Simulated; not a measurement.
# CH3F3GeO: one molecule under many settings, part 2 of 2

Gaussian basis; the settings change from run to run. Earlier steps stand in the parts before.

## 7. PBE/x2c-TZVPPall

This run has multiplicity 3, density fitting with cc-pVTZ-jkfit, D4 dispersion.

The input, in.yaml:

```yaml
crystal:
  periodic: [false, false, false]
  atoms:
    - {symbol: F, position_ang: [2.205826, -0.338307, -1.242812]}
    - {symbol: C, position_ang: [0.927917, -0.411026, -0.885312]}
    - {symbol: F, position_ang: [0.210764, 0.285506, -1.794513]}
    - {symbol: F, position_ang: [0.545799, -1.694127, -1.015640]}
    - {symbol: O, position_ang: [0.768316, 0.044450, 0.342448]}
    - {symbol: Ge, position_ang: [-0.873638, 0.446678, 1.015125]}
    - {symbol: H, position_ang: [-1.260975, 1.821166, 0.465898]}
    - {symbol: H, position_ang: [-1.837779, -0.659745, 0.581103]}
    - {symbol: H, position_ang: [-0.597829, 0.459206, 2.516605]}
basis:
  gaussian: {orbitals: x2c-TZVPPall, fitting: {mean_field: cc-pVTZ-jkfit}}
magnetization: {spin_polarized: true, initial_magnetization: 2}
hamiltonian: {xc: {name: PBE}, dispersion: d4}
output: {forces: true}
```

Run with:

```sh
dft run in.yaml --threads 4 --pin off --events-out ev --progress --plain --max-ram 10444MiB
```

What it wrote, shortened:

```text
Functional definition: PBE
  name "PBE"
  cite "Perdew, Burke & Ernzerhof, Phys. Rev. Lett. 77, 3865 (1996) doi:10.1103/PhysRevLett.77.3865"
  parent pbe
[...]
692 factors; integrals over basis functions are off by at most 8.4e-1 eV
[...]
mean field -68384.22826249 eV, -2513.0740361518 hartree, gradient 3.6e-5 eV, S^2 2.003109; 8 other end points of the search recorded, 0 dependent functions left out
[...]
reference -68384.22830050 eV, -2513.0740375486 hartree; 39, 37 occupied and 206, 208 virtual orbitals, 692 factors
Total energy: -68384.40185353 eV, -2513.0804155048 hartree
Relativity: scalar
Atom 0 at     2.205826    -0.338307    -1.242812 Å, force     1.154444     0.140642    -0.491474 eV/Å
Atom 1 at     0.927917    -0.411026    -0.885312 Å, force     0.400407    -0.584974    -1.522270 eV/Å
Atom 2 at     0.210764     0.285506    -1.794513 Å, force    -0.272857     0.484242    -0.302423 eV/Å
Atom 3 at     0.545799    -1.694127    -1.015640 Å, force    -0.248062    -0.657990     0.340167 eV/Å
Atom 4 at     0.768316     0.044450     0.342448 Å, force     3.566031    -0.674752    -0.178939 eV/Å
Atom 5 at    -0.873638     0.446678     1.015125 Å, force    -3.564215     0.184117     2.759845 eV/Å
Atom 6 at    -1.260975     1.821166     0.465898 Å, force    -0.601414     0.658753    -0.182293 eV/Å
Atom 7 at    -1.837779    -0.659745     0.581103 Å, force    -0.477624     0.111318    -0.441463 eV/Å
Atom 8 at    -0.597829     0.459206     2.516605 Å, force     0.043290     0.338645     0.018851 eV/Å
Dipole moment:     0.042433     0.048076    -0.039214 e Å
```

Wall time 13 s (4 threads of Arm Neoverse V1, shared host); peak memory 0.55 GiB.

Largest force 4.512 eV/Å, dipole 0.36 D, ⟨S²⟩ 2.003.

## 8. SPW92/ANO-RCC-VTZP

Options: a grid of angular degree 23, high accuracy, the search for lower states set to off.

in.yaml: that of step 7 with these lines changed.

```diff
@@ -13,5 +13,6 @@
 basis:
-  gaussian: {orbitals: x2c-TZVPPall, fitting: {mean_field: cc-pVTZ-jkfit}}
-magnetization: {spin_polarized: true, initial_magnetization: 2}
-hamiltonian: {xc: {name: PBE}, dispersion: d4}
+  gaussian: {orbitals: ANO-RCC-VTZP, final_grid: {core_spheres: 8, valence_spheres: 7, degree: 23}}
+hamiltonian: {xc: {name: SPW92}}
+accuracy: high
+scf: {lower_state_search: off}
 output: {forces: true}
```

Same command.

What it wrote, shortened:

```text
Functional definition: SPW92
  name "SPW92"
  cite "Dirac, Proc. Camb. Phil. Soc. 26, 376 (1930) doi:10.1017/S0305004100016108"
  cite "Slater, Phys. Rev. 81, 385 (1951) doi:10.1103/PhysRev.81.385"
  cite "Perdew & Wang, Phys. Rev. B 45, 13244 (1992) doi:10.1103/PhysRevB.45.13244"
[...]
4653 factors; integrals over basis functions are off by at most 4.1e-9 eV
[...]
mean field -68245.28583867 eV, -2507.9679962551 hartree, gradient 2.0e-8 eV, S^2 0.000000; 0 other end points of the search recorded, 0 dependent functions left out
[...]
reference -68245.28584539 eV, -2507.9679965020 hartree; 38, 38 occupied and 197, 197 virtual orbitals, 4653 factors
Total energy: -68245.28584539 eV, -2507.9679965020 hartree
Relativity: scalar
Atom 0 at     2.205826    -0.338307    -1.242812 Å, force     0.014012     0.001919     0.027565 eV/Å
Atom 1 at     0.927917    -0.411026    -0.885312 Å, force    -0.097668     0.093226     0.186414 eV/Å
Atom 2 at     0.210764     0.285506    -1.794513 Å, force    -0.060879     0.036757    -0.045438 eV/Å
Atom 3 at     0.545799    -1.694127    -1.015640 Å, force    -0.033586    -0.074041    -0.018664 eV/Å
Atom 4 at     0.768316     0.044450     0.342448 Å, force     0.051068     0.008300     0.009726 eV/Å
Atom 5 at    -0.873638     0.446678     1.015125 Å, force    -0.060427    -0.003503    -0.028803 eV/Å
Atom 6 at    -1.260975     1.821166     0.465898 Å, force     0.062146    -0.088921     0.003728 eV/Å
Atom 7 at    -1.837779    -0.659745     0.581103 Å, force     0.095984     0.040653    -0.003850 eV/Å
Atom 8 at    -0.597829     0.459206     2.516605 Å, force     0.029350    -0.014390    -0.130679 eV/Å
Dipole moment:    -0.500581     0.205565     0.431949 e Å
Checks for a lower state left out: stability, starts, cluster_reference, orbital_swaps, neighbouring_geometries, increment
```

It took 3 min on 4 threads of Arm Neoverse V1, shared host; peak memory 1.6 GiB.

Largest force 0.230 eV/Å, dipole 3.33 D.

## 9. rPW86-PBE/cc-pVTZ-DK

Set apart from the defaults: atoms shaken by 0.03 Å.

The input, in.yaml:

```yaml
crystal:
  periodic: [false, false, false]
  atoms:
    - {symbol: F, position_ang: [2.184000, -0.324808, -1.214957]}
    - {symbol: C, position_ang: [0.924707, -0.446729, -0.908675]}
    - {symbol: F, position_ang: [0.196650, 0.255443, -1.804392]}
    - {symbol: F, position_ang: [0.551357, -1.696432, -0.999764]}
    - {symbol: O, position_ang: [0.740226, 0.087982, 0.357392]}
    - {symbol: Ge, position_ang: [-0.859457, 0.440029, 1.001163]}
    - {symbol: H, position_ang: [-1.250749, 1.809008, 0.464709]}
    - {symbol: H, position_ang: [-1.871771, -0.681302, 0.572947]}
    - {symbol: H, position_ang: [-0.606129, 0.415130, 2.551179]}
basis:
  gaussian: {orbitals: cc-pVTZ-DK}
hamiltonian: {xc: {name: rPW86-PBE}}
output: {forces: true}
```

Same command.

What it wrote, shortened:

```text
Functional definition: rPW86-PBE
  name "rPW86-PBE"
  cite "Murray, Lee & Langreth, J. Chem. Theory Comput. 5, 2754 (2009) doi:10.1021/ct900365q"
  cite "Perdew, Burke & Ernzerhof, Phys. Rev. Lett. 77, 3865 (1996) doi:10.1103/PhysRevLett.77.3865"
  parent pbe
[...]
1323 factors; their error is unknown
[...]
mean field -68452.78354680 eV, -2515.5933963818 hartree, gradient 3.4e-5 eV, S^2 0.000000; 0 other end points of the search recorded, 0 dependent functions left out
[...]
reference -68452.78364558 eV, -2515.5934000117 hartree; 38, 38 occupied and 197, 197 virtual orbitals, 1323 factors
Total energy: -68452.78364558 eV, -2515.5934000117 hartree
Relativity: scalar
Atom 0 at     2.184000    -0.324808    -1.214957 Å, force     2.162687    -0.054096    -0.656427 eV/Å
Atom 1 at     0.924707    -0.446729    -0.908675 Å, force    -0.927747     2.187236     2.158571 eV/Å
Atom 2 at     0.196650     0.255443    -1.804392 Å, force    -0.710231     0.585900    -1.112938 eV/Å
Atom 3 at     0.551357    -1.696432    -0.999764 Å, force    -0.517950    -2.237716    -0.092341 eV/Å
Atom 4 at     0.740226     0.087982     0.357392 Å, force     1.802069    -0.971274    -1.051979 eV/Å
Atom 5 at    -0.859457     0.440029     1.001163 Å, force    -1.861899    -0.143771     1.238918 eV/Å
Atom 6 at    -1.250749     1.809008     0.464709 Å, force    -0.144029     0.228564    -0.014603 eV/Å
Atom 7 at    -1.871771    -0.681302     0.572947 Å, force     0.308516     0.337766     0.103837 eV/Å
Atom 8 at    -0.606129     0.415130     2.551179 Å, force    -0.111418     0.067391    -0.573038 eV/Å
Dipole moment:    -0.314621     0.081260     0.232468 e Å
```

Wall time 7 s (4 threads of Arm Neoverse V1, shared host).

Largest force 3.210 eV/Å, dipole 1.92 D.

## 10. PBE/x2c-TZVPPall

Set apart from the defaults: unrestricted orbitals, coordinates scaled by 1.05, D4 dispersion.

The input, in.yaml:

```yaml
crystal:
  periodic: [false, false, false]
  atoms:
    - {symbol: F, position_ang: [2.316117, -0.355222, -1.304953]}
    - {symbol: C, position_ang: [0.974313, -0.431577, -0.929577]}
    - {symbol: F, position_ang: [0.221303, 0.299782, -1.884239]}
    - {symbol: F, position_ang: [0.573089, -1.778834, -1.066423]}
    - {symbol: O, position_ang: [0.806732, 0.046673, 0.359570]}
    - {symbol: Ge, position_ang: [-0.917320, 0.469012, 1.065881]}
    - {symbol: H, position_ang: [-1.324024, 1.912224, 0.489193]}
    - {symbol: H, position_ang: [-1.929668, -0.692733, 0.610158]}
    - {symbol: H, position_ang: [-0.627720, 0.482166, 2.642435]}
basis:
  gaussian: {orbitals: x2c-TZVPPall}
magnetization: {spin_polarized: true, initial_magnetization: 0}
hamiltonian: {xc: {name: PBE}, dispersion: d4}
```

Launched as before.

What it wrote:

```text
Functional definition: PBE
  name "PBE"
  cite "Perdew, Burke & Ernzerhof, Phys. Rev. Lett. 77, 3865 (1996) doi:10.1103/PhysRevLett.77.3865"
  parent pbe
  parameter kappa = 0.804
  parameter beta = 0.06672455060314922
  exchange = pbe_x(kappa = kappa, mu = beta*pi^2/3)
  correlation = pbe_c(beta = beta)
1356 factors; their error is unknown
mean field evaluation 1: about -68384.1200 eV, gradient 4.9e1 eV
mean field evaluation 2: about -68353.5031 eV, gradient 1.0e2 eV
mean field evaluation 4: about -68390.3667 eV, gradient 7.8e0 eV
mean field evaluation 8: about -68390.5362 eV, gradient 1.3e-1 eV
mean field evaluation 16: about -68390.5201 eV, gradient 3.1e-4 eV
mean field -68390.52011924 eV, -2513.3052576226 hartree, gradient 1.4e-5 eV, S^2 0.000000; 0 other end points of the search recorded, 0 dependent functions left out
reference -68390.52015447 eV, -2513.3052589174 hartree; 38, 38 occupied and 207, 207 virtual orbitals, 1356 factors
Total energy: -68390.68831824 eV, -2513.3114388218 hartree
Relativity: scalar
```

Wall time 4.3 s (4 threads of Arm Neoverse V1, shared host).

⟨S²⟩ 0.000.

## 11. All runs side by side

```
               level  charge  multiplicity  geometry  functions  energy (eV)   time
     CAM-B3LYP/6-31G      -1             2   relaxed         80   -67788.292    5 s
     revPBE0/pcseg-2       0             1    shaken        235   -67792.595  5.5 s
       wB97X-V/6-31G       0             1    scaled         80   -67776.717  3.1 s
   B97M-V/cc-pVTZ-DK       0             3   relaxed        235   -68385.355   35 s
  B3LYP/x2c-TZVPPall       0             1   relaxed        245   -68411.150   16 s
    PBE/x2c-TZVPPall       0             3   relaxed        245   -68384.402   13 s
  SPW92/ANO-RCC-VTZP       0             1   relaxed        235   -68245.286  3 min
rPW86-PBE/cc-pVTZ-DK       0             1    shaken        235   -68452.784    7 s
    PBE/x2c-TZVPPall       0             1    scaled        245   -68390.688  4.3 s
```

## 12. Summary of results

What follows sums up all 2 parts.

```
                                         quantity                      value
                                             runs                          9
                                         quickest       wB97X-V/6-31G, 3.1 s
                                          slowest  SPW92/ANO-RCC-VTZP, 3 min
spread of total energies, same state and geometry                   165.9 eV
```

In words: SPW92/ANO-RCC-VTZP took 58 times as long as wB97X-V/6-31G. The jobs differ in tasks and options as well as level. The totals spread over 166 eV; they can't be compared across methods or bases. At the PBE0-D4/def2-TZVP geometry and in the same state, runs without warnings or point charges leave forces up to 0.23 eV/Å (SPW92/ANO-RCC-VTZP), against 22.3 eV/Å where the atoms were moved.
